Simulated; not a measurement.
# Nudged elastic band run: SiW12C12F3

Input:

```yaml
crystal:
  lattice:
    - [5.70948, 0.0, 0.0]
    - [0.0, 5.60276, 0.0]
    - [0.0, 0.0, 17.59274]
  atoms:
    - { symbol: W, position: [0.0, 0.0, 0.0568416] }
    - { symbol: C, position: [0.00017043, 0.25012506, 0.14926054] }
    - { symbol: W, position: [0.24839247, -0.00197121, 0.20003029] }
    - { symbol: C, position: [0.24609319, 0.24562219, 0.29382408] }
    - { symbol: W, position: [-0.00654253, -0.0081146, 0.34740901] }
    - { symbol: C, position: [0.09870399, 0.22429002, 0.44354221] }
    - { symbol: W, position: [0.0, 0.5, 0.0568416] }
    - { symbol: C, position: [-0.00013191, 0.75014977, 0.14886771] }
    - { symbol: W, position: [0.25005791, 0.49938037, 0.20065782] }
    - { symbol: C, position: [0.24978136, 0.74928013, 0.29839037] }
    - { symbol: W, position: [0.0032779, 0.49461439, 0.34733321] }
    - { symbol: C, position: [-0.17907164, 0.67592016, 0.43081857] }
    - { symbol: W, position: [0.5, 0.0, 0.0568416] }
    - { symbol: C, position: [0.49833457, 0.25055014, 0.14926148] }
    - { symbol: W, position: [0.74892475, 0.0015376, 0.19958162] }
    - { symbol: C, position: [0.75003101, 0.25100297, 0.29755343] }
    - { symbol: W, position: [0.49455299, 0.00698371, 0.3433799] }
    - { symbol: C, position: [0.3058955, 0.33073569, 0.42342279] }
    - { symbol: W, position: [0.5, 0.5, 0.0568416] }
    - { symbol: C, position: [0.49987503, 0.74914085, 0.14895439] }
    - { symbol: W, position: [0.75125252, 0.50051434, 0.19960453] }
    - { symbol: C, position: [0.7509578, 0.7544467, 0.29153935] }
    - { symbol: W, position: [0.50810114, 0.5069837, 0.348271] }
    - { symbol: C, position: [0.65342657, 0.83417968, 0.43336732] }
    - { symbol: Si, position: [-0.01030511, 0.23395201, 0.54279399] }
    - { symbol: F, position: [0.06678268, -0.00371448, 0.58492913] }
    - { symbol: F, position: [0.1004183, 0.45173236, 0.58774333] }
    - { symbol: F, position: [-0.28721803, 0.25272616, 0.54840399] }
basis:
  ecutwfc: 420.0
kpoints:
  mp_grid: { grid: [3, 3, 1] }
hamiltonian:
  xc: pbe
  pseudopotentials: { kind: paw, paw: { folder: soft_1 } }
scf:
  occupations: { method: fermi_dirac, width: 0.1 }
  lower_state_search: "off"
neb:
  images: 5
  f_tol: 0.05
  initial_path: idpp
  max_iterations: 30
  optimiser: lbfgs
  spring: { min: 2.0, max: 10.0 }
  constraints: [{ sites: [0, 6, 12, 18] }]
  final_atoms:
    - { symbol: W, position: [0.0, 0.0, 0.05684163] }
    - { symbol: C, position: [-0.00088125, 0.24999116, 0.1488724] }
    - { symbol: W, position: [0.24965464, 0.00075932, 0.1989496] }
    - { symbol: C, position: [0.25479886, 0.25002811, 0.29308458] }
    - { symbol: W, position: [0.00510114, 0.00039289, 0.34716302] }
    - { symbol: C, position: [0.06746221, 0.24990186, 0.43357684] }
    - { symbol: W, position: [0.0, 0.5, 0.05684163] }
    - { symbol: C, position: [-0.00305966, 0.74999872, 0.14892453] }
    - { symbol: W, position: [0.24963218, 0.49924029, 0.19894855] }
    - { symbol: C, position: [0.24414297, 0.7500227, 0.29184622] }
    - { symbol: W, position: [0.00507185, 0.499623, 0.3471802] }
    - { symbol: C, position: [0.05382532, 0.74978304, 0.44397674] }
    - { symbol: W, position: [0.5, 0.0, 0.05684163] }
    - { symbol: C, position: [0.50286231, 0.24998902, 0.14910072] }
    - { symbol: W, position: [0.74938225, -0.00061039, 0.20181287] }
    - { symbol: C, position: [0.75263807, 0.2499705, 0.29697905] }
    - { symbol: W, position: [0.49583628, -0.00056604, 0.34539594] }
    - { symbol: C, position: [0.50126106, 0.2500556, 0.43262503] }
    - { symbol: W, position: [0.5, 0.5, 0.05684163] }
    - { symbol: C, position: [0.49969422, 0.74999249, 0.14864603] }
    - { symbol: W, position: [0.74937257, 0.50058597, 0.20180876] }
    - { symbol: C, position: [0.74401001, 0.74999952, 0.29883485] }
    - { symbol: W, position: [0.49585499, 0.50060916, 0.34537707] }
    - { symbol: C, position: [0.27915528, 0.74982038, 0.41844046] }
    - { symbol: Si, position: [0.29099446, 0.24993126, 0.5097687] }
    - { symbol: F, position: [-0.05189676, 0.75017489, 0.51092804] }
    - { symbol: F, position: [0.29686009, 0.02680216, 0.56623111] }
    - { symbol: F, position: [0.2966619, 0.47294326, 0.56628266] }
  order_check: true
```

Run as:

```bash
$ dft run input.yaml --threads 4 --pin off --max-ram 10240MiB --backend cpu --events-out ev --progress --plain --runs-dir out
```

Output, in part (warnings, iteration lines):

```
NEB end point (image 0): max|allowed force component| = 2.489e-2 eV/Å (the criterion of neb.relax_end_points is 1.000e-2)
NEB end point (image 6): max|allowed force component| = 1.235e-2 eV/Å (the criterion of neb.relax_end_points is 1.000e-2)
NEB iter   1: max|band force component| = 5.730e0 eV/Å  barrier→ = 13.3974 eV  barrier← = 10.1023 eV  Δτ_max = 0.0909 Å  (111 SCF iters)
NEB iter   2: max|band force component| = 5.205e0 eV/Å  barrier→ = 12.7494 eV  barrier← = 9.4543 eV  Δτ_max = 0.2000 Å  (48 SCF iters)
NEB iter   3: max|band force component| = 5.028e0 eV/Å  barrier→ = 11.7325 eV  barrier← = 8.4373 eV  Δτ_max = 0.2000 Å  (50 SCF iters)
NEB iter   4: max|band force component| = 7.317e0 eV/Å  barrier→ = 10.8189 eV  barrier← = 7.5238 eV  Δτ_max = 0.1230 Å  (48 SCF iters)
NEB iter   5: max|band force component| = 4.405e0 eV/Å  barrier→ = 10.4194 eV  barrier← = 7.1243 eV  Δτ_max = 0.0953 Å  (46 SCF iters)
NEB iter   6: max|band force component| = 4.634e0 eV/Å  barrier→ = 9.9407 eV  barrier← = 6.6456 eV  Δτ_max = 0.0694 Å  (46 SCF iters)
NEB iter   7: max|band force component| = 4.282e0 eV/Å  barrier→ = 9.6409 eV  barrier← = 6.3458 eV  Δτ_max = 0.2000 Å  (43 SCF iters)
NEB iter   8: max|band force component| = 1.051e1 eV/Å  barrier→ = 8.8198 eV  barrier← = 5.5247 eV  Δτ_max = 0.1798 Å  (47 SCF iters)
NEB iter   9: max|band force component| = 5.365e0 eV/Å  barrier→ = 8.5001 eV  barrier← = 5.2050 eV  Δτ_max = 0.0712 Å  (42 SCF iters)
NEB iter  10: max|band force component| = 5.358e0 eV/Å  barrier→ = 8.1642 eV  barrier← = 4.8691 eV  Δτ_max = 0.2000 Å  (37 SCF iters)
NEB iter  11: max|band force component| = 5.301e0 eV/Å  barrier→ = 7.0038 eV  barrier← = 3.7087 eV  Δτ_max = 0.2000 Å  (41 SCF iters)
NEB iter  12: max|band force component| = 4.609e0 eV/Å  barrier→ = 6.2554 eV  barrier← = 2.9603 eV  Δτ_max = 0.2000 Å  (41 SCF iters)
NEB iter  13: max|band force component| = 5.890e0 eV/Å  barrier→ = 6.2429 eV  barrier← = 2.9478 eV  Δτ_max = 0.0853 Å  (41 SCF iters)
NEB iter  14: max|band force component| = 5.890e0 eV/Å  barrier→ = 6.1511 eV  barrier← = 2.8560 eV  Δτ_max = 0.0849 Å  (40 SCF iters)
NEB iter  15: max|band force component| = 4.596e0 eV/Å  barrier→ = 6.0984 eV  barrier← = 2.8032 eV  Δτ_max = 0.2000 Å  (35 SCF iters)
NEB iter  16: max|band force component| = 1.968e1 eV/Å  barrier→ = 6.0524 eV  barrier← = 2.7573 eV  Δτ_max = 0.2000 Å  (41 SCF iters)
NEB iter  17: max|band force component| = 5.195e0 eV/Å  barrier→ = 5.9462 eV  barrier← = 2.6511 eV  Δτ_max = 0.0341 Å  (36 SCF iters)
NEB iter  18: max|band force component| = 4.267e0 eV/Å  barrier→ = 5.9291 eV  barrier← = 2.6340 eV  Δτ_max = 0.2000 Å  (31 SCF iters)
NEB iter  19: max|band force component| = 2.801e1 eV/Å  barrier→ = 5.7948 eV  barrier← = 2.4996 eV  Δτ_max = 0.2000 Å  (41 SCF iters)
NEB iter  20: max|band force component| = 4.380e0 eV/Å  barrier→ = 5.7743 eV  barrier← = 2.4792 eV  Δτ_max = 0.0249 Å  (33 SCF iters)
NEB iter  21: max|band force component| = 3.584e0 eV/Å  barrier→ = 5.7655 eV  barrier← = 2.4704 eV  Δτ_max = 0.2000 Å  (28 SCF iters)
NEB iter  22: max|band force component| = 3.422e1 eV/Å  barrier→ = 6.5411 eV  barrier← = 3.2460 eV  Δτ_max = 0.2000 Å  (41 SCF iters)
NEB iter  23: max|band force component| = 4.028e0 eV/Å  barrier→ = 5.6380 eV  barrier← = 2.3429 eV  Δτ_max = 0.0198 Å  (32 SCF iters)
NEB iter  24: max|band force component| = 3.200e0 eV/Å  barrier→ = 5.6239 eV  barrier← = 2.3288 eV  Δτ_max = 0.1561 Å  (29 SCF iters)
NEB iter  25: max|band force component| = 2.018e1 eV/Å  barrier→ = 5.4368 eV  barrier← = 2.1417 eV  Δτ_max = 0.2000 Å  (41 SCF iters)
NEB iter  26: max|band force component| = 5.025e0 eV/Å  barrier→ = 5.3998 eV  barrier← = 2.1047 eV  Δτ_max = 0.0366 Å  (35 SCF iters)
NEB iter  27: max|band force component| = 3.819e0 eV/Å  barrier→ = 5.3811 eV  barrier← = 2.0859 eV  Δτ_max = 0.2000 Å  (30 SCF iters)
NEB iter  28: max|band force component| = 3.210e1 eV/Å  barrier→ = 7.0721 eV  barrier← = 3.7770 eV  Δτ_max = 0.2000 Å  (39 SCF iters)
NEB iter  29: max|band force component| = 4.235e0 eV/Å  barrier→ = 5.1501 eV  barrier← = 1.8549 eV  Δτ_max = 0.0216 Å  (34 SCF iters)
NEB iter  30: max|band force component| = 4.135e0 eV/Å  barrier→ = 5.1157 eV  barrier← = 1.8206 eV  Δτ_max = 0.2000 Å  (31 SCF iters)
Error: NEB band did not converge after 30 iterations: max|band force component| = 4.13e0 eV/Å (threshold 5.0e-2); raise `neb.max_iterations` in a new run, which can start from the last band evaluated (`neb.initial_path`, with `crystal.atoms` and `neb.final_atoms` set to its first and last images), …
```

It did not converge within its limit. The band didn't meet its force threshold, so its energies are provisional: the largest band force was still 4.13 eV/Å, and over the last iterations the top moved between 5.12 and 7.07 eV. Neighbouring images lie up to 2.9 Å apart, so the band is torn or far too coarse. Limits of this set-up: coarse k mesh, thin slab, slab without dipole correction, a typed lattice constant that wasn't relaxed here.

Final band (atoms are numbered from 1 in the order of the input):

```json
{"image": "0", "path coordinate (Å)": "0.00", "energy (eV)": "0.00", "C6–C18 (Å)": "1.37", "W11–C18 (Å)": "2.37", "C12–W23 (Å)": "2.49"}
{"image": "1", "path coordinate (Å)": "2.49", "energy (eV)": "0.49", "C6–C18 (Å)": "1.38", "W11–C18 (Å)": "2.36", "C12–W23 (Å)": "2.43"}
{"image": "2", "path coordinate (Å)": "5.43", "energy (eV)": "2.99", "C6–C18 (Å)": "1.36", "W11–C18 (Å)": "2.38", "C12–W23 (Å)": "2.59"}
{"image": "3", "path coordinate (Å)": "6.99", "energy (eV)": "3.17", "C6–C18 (Å)": "1.35", "W11–C18 (Å)": "2.50", "C12–W23 (Å)": "3.50"}
{"image": "4", "path coordinate (Å)": "8.69", "energy (eV)": "3.76", "C6–C18 (Å)": "1.48", "W11–C18 (Å)": "2.95", "C12–W23 (Å)": "3.33"}
{"image": "5", "path coordinate (Å)": "9.75", "energy (eV)": "5.12", "C6–C18 (Å)": "1.96", "W11–C18 (Å)": "3.15", "C12–W23 (Å)": "3.36"}
{"image": "6", "path coordinate (Å)": "10.95", "energy (eV)": "3.30", "C6–C18 (Å)": "2.48", "W11–C18 (Å)": "3.50", "C12–W23 (Å)": "3.37"}
```

The run took 92 min on 4 threads of Arm Neoverse N1, with other jobs on the host, peak memory 4 GiB.
